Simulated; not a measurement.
# La2TiP3: from a guess to a relaxed structure

The task: take a trial cell of La2TiP3 to zero force and stress.

Program: an electronic-structure code. Level of theory: DFT PBE, scalar-relativistic, plane waves, PAW. These are calculated values, not measurements.

2 further runs of the same task are left out: 2 that didn't finish.

### 1 The starting structure

Symmetry: P6/mmm, No. 191, hexagonal system. The conventional cell has a = 6.055 Å, b = 6.055 Å, c = 3.823 Å, α = 90.00°, β = 90.00°, γ = 120.00°. La (site symmetry -6m2) has 6 P at 2.59 Å as nearest neighbours. Ti (site symmetry 6/mmm) is surrounded by 6 La at 3.50 Å and 12 P at 3.58 Å and 2 Ti at 3.82 Å. 

Structure file:

```cif
data_structure
_symmetry_space_group_name_H-M 'P6/mmm'
_symmetry_Int_Tables_number 191
_cell_length_a 6.0546
_cell_length_b 6.0546
_cell_length_c 3.8231
_cell_angle_alpha 90.000
_cell_angle_beta 90.000
_cell_angle_gamma 120.000
_cell_volume 121.37
loop_
_atom_site_label
_atom_site_type_symbol
_atom_site_symmetry_multiplicity
_atom_site_Wyckoff_symbol
_atom_site_fract_x
_atom_site_fract_y
_atom_site_fract_z
_atom_site_occupancy
La1 La 2 c 0.66667 0.33333 0.00000 1
Ti1 Ti 1 a 0.00000 0.00000 0.00000 1
P1 P 3 g 0.50000 0.50000 0.50000 1
```

Recipe of the guess: species swapped into a database cell of HfCo3B2 (P6/mmm, No. 191), with Ti on the Hf sites, P on the Co sites and La on the B sites. The dimensions are guesses.

### 2 The guess as it stands, on a coarse mesh

input.yaml reads:

```yaml
crystal:
  lattice:
    - [6.05459367, 0.0, 0.0]
    - [-3.02729684, 5.24343193, 0.0]
    - [0.0, 0.0, 3.82305796]
  atoms:
    - { symbol: La, position: [0.66666667, 0.33333333, 0.0] }
    - { symbol: La, position: [0.33333333, 0.66666667, 0.0] }
    - { symbol: Ti, position: [0.0, 0.0, 0.0] }
    - { symbol: P, position: [0.5, 0.5, 0.5] }
    - { symbol: P, position: [0.5, 0.0, 0.5] }
    - { symbol: P, position: [0.0, 0.5, 0.5] }
basis:
  ecutwfc: 420
kpoints:
  mp_grid: { grid: [3, 3, 4] }
hamiltonian:
  xc: pbe
scf:
  occupations: { method: gaussian, width: 0.1 }
  lower_state_search: "off"
output:
  forces: true
  stress: true
  eigenvalues: true
```

Run with:

```console
dft run input.yaml --threads 1 --pin off --max-ram 2048MiB --backend cpu --events-out ev --progress --plain --runs-dir out
```

The log of the run, cut to the lines that bear on the results:

```text
[...]
SCF converged after 8 iterations
Free energy (F): -17263.739987 eV
[...]
E sigma→0 (E₀):  -17263.728737 eV
Entropy (-TS):   -0.022500 eV (-3.750 meV/atom)
Fermi energy:    11.838158 eV
[...]
--- Forces (eV/Å), atoms counted from 1 ---
  atom   1  La     0.00000000    -0.00000000     0.00000000
  atom   2  La    -0.00000000     0.00000000     0.00000000
  atom   3  Ti     0.00000000    -0.00000000     0.00000000
  atom   4  P      0.00000000    -0.00000000     0.00000000
  atom   5  P     -0.00000000     0.00000000     0.00000000
  atom   6  P      0.00000000     0.00000000     0.00000000
[...]
--- Stress (GPa, compression-positive) ---
       22.122113      -0.000000       0.000000
        0.000000      22.122113       0.000000
        0.000000       0.000000      47.697511
  P = ⅓ Tr σ = 30.6472 GPa (306.472 kbar)
--- Band table (eV; the first three rows and the last of 9) ---
[...]
```

Wall time 3.2 s (1 thread of Arm Neoverse V1, shared host); peak memory 0.39 GiB.

Read-out: pressure 30.6 GPa, largest force 0.00 eV/Å, gap on this mesh none (metal). A guess like this is first relaxed loosely on the coarse mesh.

### 3 A loose first relaxation

input.yaml: that of step 2 with these lines changed.

```diff
@@ -25 +25,6 @@
   eigenvalues: true
+relax:
+  adjacent_minimum: "off"
+  f_tol: 0.04
+  max_steps: 70
+  cell: { stress_tol: 0.4 }
```

Run with:

```console
dft run input.yaml --threads 1 --pin off --max-ram 2048MiB --backend cpu --events-out ev --progress --plain --runs-dir out
```

The log of the run:

```text
Warning: RAYON_NUM_THREADS=1 ignored (pool sized by the plan → 1); use --threads N
Engine: dft, aarch64-unknown-linux-gnu
Pseudopotentials: kind: paw
Pseudopotential: La, paw, valence charge 11, recommended cutoff 420 eV (normal), La.paw
Pseudopotential: Ti, paw, valence charge 12, recommended cutoff 420 eV (normal), Ti.paw
Pseudopotential: P, paw, valence charge 5, recommended cutoff 420 eV (normal), P.paw
Functional definition: PBE
  parameter kappa = 0.804
  parameter beta = 0.06672455060314922
  exchange = pbe_x(kappa = kappa, mu = beta*pi^2/3)
  correlation = pbe_c(beta = beta)
Crystal: 6 atoms, lattice volume = 121.370 Å³
Basis set: ecut = 420 eV, 2359 PW (Γ), exchange–correlation on 90×90×54 points (8 copies of the dense FFT grid, shifted against one another)
Bands: 31, of which v1, the nominal top of the filled ones, is band 25 counted from 1 (24 counted from 0)
Symmetry: 24 space group operations
Space group: P6/mmm (ITA 191), of the structure as read, at distance tolerance 5.0e-5 Å
k-points: 9 of 36
Non-local potential: La, projectors of the file, l = 0: 3, l = 1: 2, l = 2: 2, l = 3: 3
Non-local potential: Ti, projectors of the file, l = 0: 3, l = 1: 2, l = 2: 3, l = 3: 1
Non-local potential: P, projectors of the file, l = 0: 2, l = 1: 2, l = 2: 2
PAW form: soft (Blöchl's): semilocal exchange-correlation on the pseudo side does not see the compensation charge
PAW one-centre angular grid: La, 590 points (default); XC on 64 Gauss nodes
PAW one-centre angular grid: Ti, 590 points (default); XC on 64 Gauss nodes
PAW one-centre angular grid: P, 110 points (default); XC on 64 Gauss nodes
Initial density: superposition of atomic densities (neutral atoms: chi_scale 0, normalization atom), corrected by the library's trained network
Initial wavefunctions: pseudopotential atomic-orbital guess
Functional: x = pbe(κ = 0.804, μ = 0.2195149727645171), c = pbe(β = 0.06672455060314922)
SCF iter   1: F=—  HF=-17263.750131 eV  |F-HF|=—  |Δ(HF+E_count)|=         —  Δρ=9.91e-3  dr2=1.40e-1  ethr=1.77e-3  ⟨swp⟩=7.3  Hψ=1440  notcnv=0
preconditioner: auto → Kerker (q_TF=auto, 2.346 Å⁻¹)  [metal: Δε(μ)=0.018 eV  Ē_g=8.343 eV  σ=0.100 eV  W_gap=0.10  n_scr=26 (ndim 8)  ℏωp=20.5 eV  f_vac=0.000  D(μ)=4.13/eV (n_scr^D=32)]
SCF iter   2: F=—  HF=-17263.743562 eV  |F-HF|=—  |Δ(HF+E_count)|=   6.57e-3  Δρ=5.85e-3  dr2=5.43e-2  ethr=2.87e-4  ⟨swp⟩=2.0  Hψ=395  notcnv=0  defer=1
SCF iter   3: F=—  HF=-17263.740091 eV  |F-HF|=—  |Δ(HF+E_count)|=   3.47e-3  Δρ=1.30e-3  dr2=2.58e-3  ethr=1.11e-4  ⟨swp⟩=2.2  Hψ=375  notcnv=0  defer=1
SCF iter   4: F=—  HF=-17263.740029 eV  |F-HF|=—  |Δ(HF+E_count)|=   6.16e-5  Δρ=3.73e-4  dr2=2.96e-4  ethr=5.27e-6  ⟨swp⟩=1.9  Hψ=425  notcnv=0  defer=1
SCF iter   5: F=—  HF=-17263.740008 eV  |F-HF|=—  |Δ(HF+E_count)|=   2.12e-5  Δρ=2.89e-4  dr2=8.31e-5  ethr=6.05e-7  ⟨swp⟩=2.1  Hψ=383  notcnv=0  defer=1
SCF iter   6: F=—  HF=-17263.739987 eV  |F-HF|=—  |Δ(HF+E_count)|=   2.10e-5  Δρ=5.78e-5  dr2=5.67e-6  ethr=1.70e-7  ⟨swp⟩=1.6  Hψ=283  notcnv=0  defer=4
SCF iter   7: F=—  HF=-17263.739987 eV  |F-HF|=—  |Δ(HF+E_count)|=   5.89e-7  Δρ=1.43e-5  dr2=4.51e-7  ethr=1.16e-8  ⟨swp⟩=1.9  Hψ=300  notcnv=0  defer=4
SCF iter   8: F=-17263.739987 eV  HF=-17263.739987 eV  |F-HF|=9.28e-9  |Δ(HF+E_count)|=   7.19e-8  Δρ=4.00e-6  dr2=2.46e-8  ethr=2.04e-10  ⟨swp⟩=8.7  Hψ=1299  notcnv=0
SCF 1 converged in 8 iterations: F = -17263.739987 eV  dr2 = 2.46e-8
relax step   1: F+E_penalty+E_count = -17263.73998746 eV  Δ(F+E_penalty+E_count) = +0.000e0 eV  max|allowed force component| = 1.069e-19 eV/Å  Δτ_max = 0.0000 Å  P = +30.647 GPa  Ω = 121.370 Å³  (8 SCF iters, dr2 threshold 1.00e-7 eV, accepted)
Crystal: 6 atoms, lattice volume = 133.267 Å³
Basis set: ecut = 420 eV, 2611 PW (Γ), exchange–correlation on 90×90×54 points (8 copies of the dense FFT grid, shifted against one another)
Initial density: handed on by an earlier stage of this run
Initial wavefunctions: those handed on with the density
SCF iter   1: F=—  HF=-17266.056861 eV  |F-HF|=—  |Δ(HF+E_count)|=         —  Δρ=4.31e-2  dr2=6.58e0  ethr=3.10e-3  ⟨swp⟩=10.1  Hψ=1279  notcnv=0
preconditioner: auto → Kerker (q_TF=auto, 2.309 Å⁻¹)  [metal: Δε(μ)=0.053 eV  Ē_g=7.887 eV  σ=0.100 eV  W_gap=0.29  n_scr=26 (ndim 8)  ℏωp=19.6 eV  f_vac=0.000  D(μ)=10.33/eV (n_scr^D=124)]
SCF iter   2: F=—  HF=-17265.872775 eV  |F-HF|=—  |Δ(HF+E_count)|=   1.84e-1  Δρ=2.33e-2  dr2=2.02e0  ethr=3.10e-3  ⟨swp⟩=2.0  Hψ=389  notcnv=0  defer=2
preconditioner: auto → Resta (q_TF=auto, 2.309 Å⁻¹)  ε∞=7.0  [insulator: Δε(μ)=0.125 eV  Ē_g=7.982 eV  σ=0.100 eV  W_gap=0.55  n_scr=26 (ndim 8)  ℏωp=19.6 eV  f_vac=0.000  D(μ)=6.40/eV (n_scr^D=56)  ε∞_Penn≈7.0]
SCF iter   3: F=—  HF=-17265.774311 eV  |F-HF|=—  |Δ(HF+E_count)|=   9.85e-2  Δρ=6.81e-3  dr2=1.65e-1  ethr=3.10e-3  ⟨swp⟩=1.0  Hψ=275  notcnv=0  defer=2
SCF iter   4: F=—  HF=-17265.765869 eV  |F-HF|=—  |Δ(HF+E_count)|=   8.44e-3  Δρ=2.07e-3  dr2=1.02e-2  ethr=3.37e-4  ⟨swp⟩=1.3  Hψ=329  notcnv=0  defer=3
SCF iter   5: F=—  HF=-17265.765586 eV  |F-HF|=—  |Δ(HF+E_count)|=   2.83e-4  Δρ=6.03e-4  dr2=4.19e-4  ethr=2.09e-5  ⟨swp⟩=2.0  Hψ=441  notcnv=0  defer=3
SCF iter   6: F=—  HF=-17265.765679 eV  |F-HF|=—  |Δ(HF+E_count)|=   9.24e-5  Δρ=1.03e-4  dr2=1.51e-5  ethr=8.55e-7  ⟨swp⟩=1.9  Hψ=373  notcnv=0  defer=3
SCF iter   7: F=—  HF=-17265.765683 eV  |F-HF|=—  |Δ(HF+E_count)|=   4.51e-6  Δρ=3.38e-5  dr2=1.50e-6  ethr=3.08e-8  ⟨swp⟩=2.0  Hψ=403  notcnv=0  defer=3
SCF iter   8: F=—  HF=-17265.765683 eV  |F-HF|=—  |Δ(HF+E_count)|=   4.54e-7  Δρ=2.18e-5  dr2=1.67e-6  ethr=1.22e-9  ⟨swp⟩=9.0  Hψ=1583  notcnv=0
SCF iter   9: F=-17265.765683 eV  HF=-17265.765683 eV  |F-HF|=1.26e-9  |Δ(HF+E_count)|=   8.10e-8  Δρ=1.77e-6  dr2=5.40e-9  ethr=1.22e-9  ⟨swp⟩=3.2  Hψ=962  notcnv=0
SCF 2 converged in 9 iterations: F = -17265.765683 eV  dr2 = 5.40e-9
relax step   2: F+E_penalty+E_count = -17265.76568340 eV  Δ(F+E_penalty+E_count) = -2.026e0 eV  max|allowed force component| = 1.369e-17 eV/Å  Δτ_max = 0.0000 Å  P = +17.460 GPa  Ω = 133.267 Å³  energy of the carried Pulay correction = -1.243e-3 eV  (9 SCF iters, dr2 threshold 6.00e-7 eV, accepted)
Crystal: 6 atoms, lattice volume = 146.150 Å³
Basis set: ecut = 420 eV, 2859 PW (Γ), exchange–correlation on 90×90×54 points (8 copies of the dense FFT grid, shifted against one another)
SCF iter   1: F=—  HF=-17267.080906 eV  |F-HF|=—  |Δ(HF+E_count)|=         —  Δρ=3.60e-2  dr2=5.11e0  ethr=3.10e-3  ⟨swp⟩=11.4  Hψ=1443  notcnv=0
preconditioner: auto → Kerker (q_TF=auto, 2.274 Å⁻¹)  [metal: Δε(μ)=0.095 eV  Ē_g=7.915 eV  σ=0.100 eV  W_gap=0.44  n_scr=26 (ndim 8)  ℏωp=18.7 eV  f_vac=0.000  D(μ)=10.90/eV (n_scr^D=124)]
SCF iter   2: F=—  HF=-17266.940828 eV  |F-HF|=—  |Δ(HF+E_count)|=   1.40e-1  Δρ=1.98e-2  dr2=1.64e0  ethr=3.10e-3  ⟨swp⟩=2.1  Hψ=382  notcnv=0  defer=2
preconditioner: auto → Resta (q_TF=auto, 2.274 Å⁻¹)  ε∞=6.6  [insulator: Δε(μ)=0.117 eV  Ē_g=7.925 eV  σ=0.100 eV  W_gap=0.57  n_scr=26 (ndim 8)  ℏωp=18.7 eV  f_vac=0.000  D(μ)=7.64/eV (n_scr^D=70)  ε∞_Penn≈6.6]
SCF iter   3: F=—  HF=-17266.860208 eV  |F-HF|=—  |Δ(HF+E_count)|=   8.06e-2  Δρ=5.39e-3  dr2=1.16e-1  ethr=3.10e-3  ⟨swp⟩=1.2  Hψ=279  notcnv=0  defer=2
SCF iter   4: F=—  HF=-17266.857289 eV  |F-HF|=—  |Δ(HF+E_count)|=   2.92e-3  Δρ=7.38e-4  dr2=5.14e-4  ethr=2.36e-4  ⟨swp⟩=1.7  Hψ=361  notcnv=0  defer=2
SCF iter   5: F=—  HF=-17266.857845 eV  |F-HF|=—  |Δ(HF+E_count)|=   5.56e-4  Δρ=6.19e-4  dr2=2.75e-4  ethr=1.05e-6  ⟨swp⟩=2.7  Hψ=522  notcnv=0  defer=2
SCF iter   6: F=—  HF=-17266.857779 eV  |F-HF|=—  |Δ(HF+E_count)|=   6.61e-5  Δρ=1.36e-4  dr2=5.87e-5  ethr=5.61e-7  ⟨swp⟩=2.1  Hψ=474  notcnv=0  defer=2
SCF iter   7: F=—  HF=-17266.857778 eV  |F-HF|=—  |Δ(HF+E_count)|=   8.70e-7  Δρ=2.69e-5  dr2=1.04e-6  ethr=1.20e-7  ⟨swp⟩=1.3  Hψ=281  notcnv=0  defer=2
SCF iter   8: F=-17266.857778 eV  HF=-17266.857778 eV  |F-HF|=2.11e-7  |Δ(HF+E_count)|=   3.90e-9  Δρ=9.34e-6  dr2=2.79e-7  ethr=1.22e-9  ⟨swp⟩=10.3  Hψ=1745  notcnv=0
SCF 3 converged in 8 iterations: F = -17266.857778 eV  dr2 = 2.79e-7
relax step   3: F+E_penalty+E_count = -17266.85777787 eV  Δ(F+E_penalty+E_count) = -1.092e0 eV  max|allowed force component| = 2.159e-17 eV/Å  Δτ_max = 0.0000 Å  P = +7.343 GPa  Ω = 146.150 Å³  energy of the carried Pulay correction = -2.463e-3 eV  (8 SCF iters, dr2 threshold 6.00e-7 eV, accepted)
[... 13 lines left out ...]
relax step   4: F+E_penalty+E_count = -17267.17280694 eV  Δ(F+E_penalty+E_count) = -3.150e-1 eV  max|allowed force component| = 1.812e-17 eV/Å  Δτ_max = 0.0000 Å  P = +1.262 GPa  Ω = 157.578 Å³  energy of the carried Pulay correction = -3.445e-3 eV  (9 SCF iters, dr2 threshold 6.00e-7 eV, accepted)
[... 12 lines left out ...]
relax step   5: F+E_penalty+E_count = -17267.18449547 eV  Δ(F+E_penalty+E_count) = -1.169e-2 eV  max|allowed force component| = 3.469e-18 eV/Å  Δτ_max = 0.0000 Å  P = +0.129 GPa  Ω = 160.450 Å³  energy of the carried Pulay correction = -3.674e-3 eV  (7 SCF iters, dr2 threshold 6.00e-7 eV, accepted)
[... 13 lines left out ...]
relax step   6: F+E_penalty+E_count = -17267.22207932 eV  Δ(F+E_penalty+E_count) = -3.758e-2 eV  max|allowed force component| = 6.746e-18 eV/Å  Δτ_max = 0.0000 Å  P = +0.550 GPa  Ω = 160.450 Å³  stress off target by 7.83e-1 GPa  SCF on the basis re-selected at this cell (its energy is not comparable with the rows above)  (7 SCF iters)
[... 11 lines left out ...]
relax step   7: F+E_penalty+E_count = -17267.22459991 eV  Δ(F+E_penalty+E_count) = -2.521e-3 eV  max|allowed force component| = 2.506e-17 eV/Å  Δτ_max = 0.0000 Å  P = +0.051 GPa  Ω = 161.960 Å³  energy of the carried Pulay correction = -9.568e-5 eV  (6 SCF iters, dr2 threshold 6.00e-7 eV, accepted)
iter 1 solved again at ethr=8.76e-6 eV; its pass at ethr=3.10e-3 eV (dr2=4.29e-3 eV) is discarded
SCF iter   1: F=—  HF=-17267.224645 eV  |F-HF|=—  |Δ(HF+E_count)|=         —  Δρ=3.50e-5  dr2=4.38e-7  ethr=8.76e-6  ⟨swp⟩=3.1  Hψ=1956  notcnv=0
eigensolver tolerance schedule: the retry pair's looser diagonalisation over-reported the residual by 9793.28 of it (diagonalisation noise at an unbounded share of the residual, at the tolerance the schedule requests for it); recorded, not acted on — ethr = c·dr2/N_el stays at c = 1.0e-1
preconditioner: auto → Kerker (q_TF=auto, 2.235 Å⁻¹)  [metal: Δε(μ)=0.079 eV  Ē_g=8.003 eV  σ=0.100 eV  W_gap=0.40  n_scr=32 (ndim 8)  ℏωp=17.7 eV  f_vac=0.000  D(μ)=6.85/eV (n_scr^D=56)]
SCF iter   2: F=—  HF=-17267.224678 eV  |F-HF|=—  |Δ(HF+E_count)|=   3.37e-5  Δρ=1.89e-5  dr2=2.24e-7  ethr=8.94e-10  ⟨swp⟩=3.9  Hψ=775  notcnv=0
SCF iter   3: F=—  HF=-17267.224683 eV  |F-HF|=—  |Δ(HF+E_count)|=   4.57e-6  Δρ=7.37e-6  dr2=8.81e-8  ethr=4.58e-10  ⟨swp⟩=2.0  Hψ=428  notcnv=0
SCF iter   4: F=—  HF=-17267.224683 eV  |F-HF|=—  |Δ(HF+E_count)|=   2.95e-7  Δρ=4.80e-6  dr2=1.37e-8  ethr=1.80e-10  ⟨swp⟩=1.7  Hψ=286  notcnv=0
iter 5 did not close the SCF: its close was put off for the readings that it lacked (scf_convergence_deferred on its scf_iter line)
SCF iter   5: F=-17267.224683 eV  HF=-17267.224683 eV  |F-HF|=5.51e-8  |Δ(HF+E_count)|=   2.35e-7  Δρ=2.22e-6  dr2=3.58e-9  ethr=2.79e-11  ⟨swp⟩=2.1  Hψ=325  notcnv=0
SCF iter   6: F=-17267.224683 eV  HF=-17267.224683 eV  |F-HF|=1.82e-10  |Δ(HF+E_count)|=   5.66e-8  Δρ=2.44e-7  dr2=2.33e-10  ethr=7.31e-12  ⟨swp⟩=5.3  Hψ=1237  notcnv=0
SCF 8 converged in 6 iterations: F = -17267.224683 eV  dr2 = 2.33e-10
relax step   8: F+E_penalty+E_count = -17267.22468297 eV  Δ(F+E_penalty+E_count) = -8.306e-5 eV  max|allowed force component| = 1.773e-17 eV/Å  Δτ_max = 0.0000 Å  P = +0.050 GPa  Ω = 161.960 Å³  stress off target by 5.04e-2 GPa  SCF on the basis re-selected at this cell (its energy is not comparable with the rows above)  (6 SCF iters)
basis re-selected at this cell: Δ(F+E_penalty+E_count) = -8.306e-5 eV, ΔP = -0.001 GPa vs the last step (what re-selecting the basis moved, of the pressure what is left beyond the Pulay correction that the steps carried, after the strain that the cell walked since its last selection, with what the two solves' SCF thresholds leave and, on support functions, any second-order correction that the steps lacked; it is no measure of the basis error at this ecutwfc). This SCF's stress stands 5.04e-2 GPa from its target on what of the cell is left free (relax.cell.stress_tol is 4.00e-1 GPa) and its largest allowed force component is 1.77e-17 eV/Å (relax.f_tol is 4.00e-2 eV/Å): within both
SCF converged after 6 iterations
Free energy (F): -17267.224683 eV
Harris-Foulkes:  -17267.224683 eV  (|F-HF|=1.82e-10)
Internal energy: -17267.190452 eV  (E = F + TS)
E sigma→0 (E₀):  -17267.207568 eV
Entropy (-TS):   -0.034231 eV (-5.705 meV/atom)
Fermi energy:    8.242610 eV
--- Per-component energies (eV) ---
  E_band       = -313.307005
  E_kinetic    = 860.503521
  E_local      = -2116.980408  (includes V_loc(G=0)·N_el)
  E_nonlocal   = 305.681225
  E_hartree    = 776.572598
  E_xc         = -556.181966
  E_vxc        = -593.441710  (∫ρ·V_xc dr)
  E_paw        = -13589.919542  (= ΣΔE_a)
  E_vpaw       = -322.214653  (= ΣTr[D̂ρ^β])
  E_aug_tail   = 0.000132  (compensation charges beyond the density's cutoff)
  E_ewald      = -2946.866012
  E_smearing   = -0.034231  (= −TS)
  E_closure    = 0.000000  (closes the sum)
  Σ components = -17267.224683   (vs F -17267.224683, Δ=0.00e0)
--- Forces (eV/Å), atoms counted from 1 ---
  atom   1  La     0.00000000     0.00000000     0.00000000
  atom   2  La    -0.00000000    -0.00000000    -0.00000000
  atom   3  Ti     0.00000000    -0.00000000     0.00000000
  atom   4  P     -0.00000000     0.00000000    -0.00000000
  atom   5  P     -0.00000000     0.00000000    -0.00000000
  atom   6  P     -0.00000000    -0.00000000     0.00000000
  max |Σ_I F_I| component: 4.63e-18 eV/Å
--- Stress (GPa, compression-positive) ---
        0.050422       0.000000      -0.000000
        0.000000       0.050422       0.000000
       -0.000000       0.000000       0.050284
  P = ⅓ Tr σ = 0.0504 GPa (0.504 kbar)
--- Band table (eV; the first three rows and the last of 9) ---
  k-point 0: bands = ["-49.7236", "-25.9792", "-25.9792", "-25.9434", "-23.2988", "-23.1935", "-7.6039", "-7.6039", "-7.2089", "-6.9742", "-6.9294", "-6.9294", "-2.0970", "0.2081", "0.2081", "3.8695", "5.5748", "5.5748", "5.9733", "5.9733", "6.4570", "7.8920", "7.9812", "8.3694", "8.3694", "8.5426", "8.5426", "8.9403", "8.9403", "9.3205", "10.0900"]
  k-point 1: bands = ["-49.7235", "-25.9791", "-25.9791", "-25.9449", "-23.2890", "-23.1859", "-7.5837", "-7.5291", "-7.5291", "-7.1686", "-6.9059", "-6.9059", "-1.2552", "-0.2642", "-0.2642", "4.8615", "5.3989", "5.3989", "5.7862", "6.5625", "6.5625", "7.8833", "8.3934", "8.4181", "8.4181", "8.4365", "8.4365", "8.7059", "8.7059", "9.5450", "10.4244"]
  k-point 2: bands = ["-49.7235", "-25.9790", "-25.9790", "-25.9463", "-23.2791", "-23.1783", "-7.8960", "-7.4502", "-7.4502", "-7.3499", "-6.8820", "-6.8820", "-0.6766", "-0.6766", "-0.3292", "4.7581", "5.1814", "5.1814", "6.1887", "7.0746", "7.0746", "8.4862", "8.4862", "8.5257", "8.5257", "8.5347", "8.9866", "8.9866", "9.4919", "9.4919", "9.5405"]
  k-point 8: bands = ["-49.7235", "-25.9791", "-25.9791", "-25.9463", "-23.2289", "-23.2289", "-7.6365", "-7.6365", "-7.5162", "-7.1728", "-7.1728", "-6.8076", "-0.7563", "-0.4776", "-0.4776", "5.9594", "5.9594", "6.0605", "6.1685", "6.1685", "6.7924", "7.3304", "7.5080", "7.9436", "7.9436", "8.3067", "8.3067", "8.9289", "8.9289", "9.0328", "10.2036"]
--- Relaxed structure (6 steps of the walk, 6 accepted, 2 SCFs on fresh bases) ---
  F+E_penalty+E_count = -17267.22468297 eV   max|allowed force component| = 1.773e-17 eV/Å   (the final SCF, on the basis selected at the relaxed cell)
  cell:  # Å, volume = 161.9602 Å³
    - [6.547467601177194, 3.1217471678729703e-9, 0.0]
    - [-3.2737338032921093, 5.6702732715141355, 0.0]
    - [0.0, 0.0, 4.362455805440619]
  atoms:
    - { symbol: La, position: [0.6666666666666665, 0.3333333333333333, 0.0] }
    - { symbol: La, position: [0.33333333333333326, 0.6666666666666667, 0.0] }
    - { symbol: Ti, position: [2.2733440720833e-35, 1.7510675538382649e-34, 0.0] }
    - { symbol: P, position: [0.49999999999999994, 0.5, 0.5000000000000001] }
    - { symbol: P, position: [0.49999999999999994, 0.0, 0.5000000000000001] }
    - { symbol: P, position: [0.0, 0.5, 0.5000000000000001] }
```

Run time: 31 s. Hardware: 1 thread of Arm Neoverse V1, shared host; peak memory 0.43 GiB.

Relaxation path:

| step | energy from step 1 (eV/cell) | largest force component (eV/Å) | pressure (GPa) | volume (Å³) |
| --- | --- | --- | --- | --- |
| 1 | 0.0000 | 0.0000 | 30.65 | 121.37 |
| 2 | -2.0257 | 0.0000 | 17.46 | 133.27 |
| 3 | -3.1178 | 0.0000 | 7.34 | 146.15 |
| 4 | -3.4328 | 0.0000 | 1.26 | 157.58 |
| 5 | -3.4445 | 0.0000 | 0.13 | 160.45 |
| 6 | -3.4821 | 0.0000 | 0.55 | 160.45 |
| 7 | -3.4846 | 0.0000 | 0.05 | 161.96 |
| 8 | -3.4847 | 0.0000 | 0.05 | 161.96 |

Step 1 is the start. Steps 6, 8 each repeat the geometry before them on a plane-wave basis chosen anew, so the energy can jump there without any move.

|  | before | after | change |
| --- | --- | --- | --- |
| a (Å) | 6.055 | 6.547 | +8.1 % |
| b (Å) | 6.055 | 6.547 | +8.1 % |
| c (Å) | 3.823 | 4.362 | +14.1 % |
| volume (Å³/atom) | 20.23 | 26.99 | +33.4 % |
| shortest distance (Å) | 2.590 | 2.886 | +11.4 % |
| space group (0.01 Å) | P6/mmm | P6/mmm | same |

The run keeps the 24 symmetry operations of the start, so it could not have lowered the symmetry.

(Part 1 of 4 ends here.)
